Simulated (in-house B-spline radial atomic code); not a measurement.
# Bh⁶³⁺: excited configurations

Aim: the energies of several excited configurations of Bh⁶³⁺ above a reference configuration, each from its own self-consistent run.

The numbers are computed with in-house B-spline radial atomic code version 1 (Dirac-Hartree-Fock, average of configuration, Fermi nucleus, basis-set limit), except any that are marked as measured or tabulated.

## (1) Starting point

```
element       : bohrium (Z = 107)
charge        : +63
electrons     : 44
configuration : [Kr] 4d8
Hamiltonian   : Dirac-Coulomb
nucleus       : Fermi, rms radius 5.973 fm
```

Outer shells as boxes (Hund's rule):

[Kr] 4d8
```
[Kr] core
4d [↑↓][↑↓][↑↓][↑ ][↑ ]
```

The boxes draw the filling by Hund's rule, which heavy ions in jj coupling don't follow; these runs average over all states of the configuration.

The run's settings:

```ini
Z = 107
electrons = 44.0
configuration = [Kr] 4d8
hamiltonian = dirac
method = hf
spin_polarised = False
nucleus = fermi
rms_radius = 5.973322202599964
mass_number = 270
atomic_mass = 270.133366
speed_of_light = 137.035999084
```

From the earlier run of the reference: total energy -38571.167598 hartree. Levels, eight at most:

```tsv
orbital	occupation	energy (eV)	<r> (bohr)
3p3/2	4	-10106.2	0.1277
3d3/2	4	-9402.41	0.1093
3d5/2	6	-9029.03	0.1151
4s1/2	2	-5754.54	0.2347
4p1/2	2	-5531.96	0.2295
4p3/2	4	-4851.32	0.2611
4d3/2	3.2	-4523.64	0.2487
4d5/2	4.8	-4399.72	0.2570
```

## (2) [Ar] 3d8 4s2 4p6 4d9 6f1

Changes to the settings of step 1:

```diff
@@ -2,3 +2,3 @@
 electrons = 44.0
-configuration = [Kr] 4d8
+configuration = [Ar] 3d8 4s2 4p6 4d9 6f1
 hamiltonian = dirac
```

The program writes no log. Results of the run, from its result record (rounded, main fields):

```text
{
  "status": "converged",
  "iterations": 8,
  "energy [hartree]": {"total": -38120.6798592, "kinetic": 53047.7408073, "nuclear": -97514.615049, "coulomb": 6790.55834003, "exact_exchange": -444.363957482},
  "breit [hartree]": {"gaunt": 70.66674, "retardation": -7.096756, "frequency_dependence": -2.078581},
  "qed [hartree]": {"self_energy": 68.19721, "uehling": -22.19562, "wichmann_kroll": 1.362741},
  "recoil [hartree]": 0.04217653,
  "total_with_corrections [hartree]": -38011.7819602,
  "orbitals [hartree, bohr; first row names the columns]": [
    ["name", "occ", "eps", "<r>"],
    ["1s1/2", 2.0, -6401.5343, 0.010697],
    ["2s1/2", 2.0, -1396.0177, 0.043888],
    ["2p1/2", 2.0, -1358.369, 0.034569],
    ["2p3/2", 4.0, -1049.3154, 0.046985],
    ["3s1/2", 2.0, -472.26234, 0.11414],
    ["3p1/2", 2.0, -455.21934, 0.10598],
    ["3p3/2", 4.0, -378.20503, 0.12688],
    ["3d3/2", 3.2, -353.75753, 0.10896],
    ["3d5/2", 4.8, -339.7845, 0.11481],
    ["4s1/2", 2.0, -215.19307, 0.23252],
    ["4p1/2", 2.0, -207.18972, 0.22711],
    ["4p3/2", 4.0, -181.55679, 0.25828],
    ["4d3/2", 3.6, -169.67532, 0.24481],
    ["4d5/2", 5.4, -164.97156, 0.25299],
    ["6f5/2", 0.42857, -62.147212, 0.67854],
    ["6f7/2", 0.57143, -61.781838, 0.68337]
  ],
  "sum_r [bohr^k]": {"-1": 911.9077, "1": 7.094883, "2": 1.983704},
  "energy_minus_base [hartree]": 450.487738,
  "energy_minus_base_with_corrections [hartree]": 449.646549
}
```

It took 0.68 s on 1 thread, shared host.

energy_minus_base is the energy less that of the reference run.

## (3) Configuration [Ar] 3d10 4s2 4p4 4d8 5d1 6p1

Changes to the settings of step 2:

```diff
@@ -2,3 +2,3 @@
 electrons = 44.0
-configuration = [Ar] 3d8 4s2 4p6 4d9 6f1
+configuration = [Ar] 3d10 4s2 4p4 4d8 5d1 6p1
 hamiltonian = dirac
```

Results of the run:

```text
{
  "status": "converged",
  "iterations": 8,
  "energy [hartree]": {"total": -38366.0586349, "kinetic": 53224.1312515, "nuclear": -98076.6166359, "coulomb": 6937.27842307, "exact_exchange": -450.851673635},
  "breit [hartree]": {"gaunt": 71.06619, "retardation": -7.130189, "frequency_dependence": -2.050288},
  "qed [hartree]": {"self_energy": 68.04998, "uehling": -22.15999, "wichmann_kroll": 1.360212},
  "recoil [hartree]": 0.0422765,
  "total_with_corrections [hartree]": -38256.8804511,
  "orbitals [hartree, bohr; first row names the columns]": [
    ["name", "occ", "eps", "<r>"],
    ["1s1/2", 2.0, -6395.6988, 0.010696],
    ["2s1/2", 2.0, -1389.6099, 0.043904],
    ["2p1/2", 2.0, -1351.9578, 0.034584],
    ["2p3/2", 4.0, -1042.9955, 0.047031],
    ["3s1/2", 2.0, -468.55811, 0.11459],
    ["3p1/2", 2.0, -451.30338, 0.10654],
    ["3p3/2", 4.0, -375.06659, 0.12766],
    ["3d3/2", 4.0, -349.42228, 0.10908],
    ["3d5/2", 6.0, -335.6559, 0.11496],
    ["4s1/2", 2.0, -213.71907, 0.23363],
    ["4p1/2", 1.3333, -206.04263, 0.22829],
    ["4p3/2", 2.6667, -180.79669, 0.25949],
    ["4d3/2", 3.2, -168.69125, 0.24713],
    ["4d5/2", 4.8, -164.07943, 0.25523],
    ["5d3/2", 0.4, -99.708792, 0.44027],
    ["5d5/2", 0.6, -97.690029, 0.45024],
    ["6p1/2", 0.33333, -75.063011, 0.62705],
    ["6p3/2", 0.66667, -69.45778, 0.67887]
  ],
  "sum_r [bohr^k]": {"-1": 917.1593, "1": 7.032854, "2": 2.005097},
  "energy_minus_base [hartree]": 205.108963,
  "energy_minus_base_with_corrections [hartree]": 204.548058
}
```

Wall time 0.72 s (1 thread, shared host).

## (4) Configuration [Ar] 3d9 4s2 4p6 4d7 4f1 6p1

Changes to the settings of step 3:

```diff
@@ -2,3 +2,3 @@
 electrons = 44.0
-configuration = [Ar] 3d10 4s2 4p4 4d8 5d1 6p1
+configuration = [Ar] 3d9 4s2 4p6 4d7 4f1 6p1
 hamiltonian = dirac
```

Results of the run:

```text
{
  "status": "converged",
  "iterations": 8,
  "energy [hartree]": {"total": -38289.7589138, "kinetic": 53216.5046439, "nuclear": -97957.6415357, "coulomb": 6899.25578195, "exact_exchange": -447.87780394},
  "breit [hartree]": {"gaunt": 71.01213, "retardation": -7.133303, "frequency_dependence": -2.081695},
  "qed [hartree]": {"self_energy": 68.18362, "uehling": -22.19001, "wichmann_kroll": 1.362441},
  "recoil [hartree]": 0.04218151,
  "total_with_corrections [hartree]": -38180.5635468,
  "orbitals [hartree, bohr; first row names the columns]": [
    ["name", "occ", "eps", "<r>"],
    ["1s1/2", 2.0, -6397.3497, 0.010697],
    ["2s1/2", 2.0, -1391.9176, 0.043896],
    ["2p1/2", 2.0, -1354.2461, 0.034575],
    ["2p3/2", 4.0, -1045.2712, 0.047003],
    ["3s1/2", 2.0, -469.41738, 0.11436],
    ["3p1/2", 2.0, -452.30691, 0.10621],
    ["3p3/2", 4.0, -375.67919, 0.12721],
    ["3d3/2", 3.6, -350.60166, 0.1086],
    ["3d5/2", 5.4, -336.72531, 0.11443],
    ["4s1/2", 2.0, -213.90941, 0.23339],
    ["4p1/2", 2.0, -205.78023, 0.22807],
    ["4p3/2", 4.0, -180.41874, 0.25944],
    ["4d3/2", 2.8, -168.65465, 0.24686],
    ["4d5/2", 4.2, -164.01747, 0.25511],
    ["4f5/2", 0.42857, -151.03499, 0.22729],
    ["4f7/2", 0.57143, -149.54541, 0.23096],
    ["6p1/2", 0.33333, -75.006003, 0.62754],
    ["6p3/2", 0.66667, -69.412793, 0.67923]
  ],
  "sum_r [bohr^k]": {"-1": 916.0479, "1": 6.939981, "2": 1.889787},
  "energy_minus_base [hartree]": 281.408684,
  "energy_minus_base_with_corrections [hartree]": 280.864962
}
```

Run time: 0.82 s. Hardware: 1 thread, shared host.

## (5) All configurations in order

| net move | configuration | energy above the reference (eV) | with Breit, QED, recoil (eV) | largest <r> (bohr) |
| --- | --- | --- | --- | --- |
| 2×4p → 5d, 6p | [Ar] 3d10 4s2 4p4 4d8 5d1 6p1 | 5581.30 | 5566.04 | 0.679 |
| 3d, 4d → 4f, 6p | [Ar] 3d9 4s2 4p6 4d7 4f1 6p1 | 7657.52 | 7642.72 | 0.679 |
| 2×3d → 4d, 6f | [Ar] 3d8 4s2 4p6 4d9 6f1 | 12258.4 | 12235.5 | 0.683 |

The lowest of them is 2×4p → 5d, 6p at 5581.30 eV and the highest 2×3d → 4d, 6f at 12258.4 eV. 3 of them lie more than 2 % above the ionisation threshold that Koopmans' theorem gives (4399.72 eV), where such states can decay by emitting an electron. Two partly filled shells share a symmetry and can mix in the average, which may lower the energy, for: 2×4p → 5d, 6p; 3d, 4d → 4f, 6p; 2×3d → 4d, 6f. These are averages over configurations, without correlation, not spectroscopic levels.
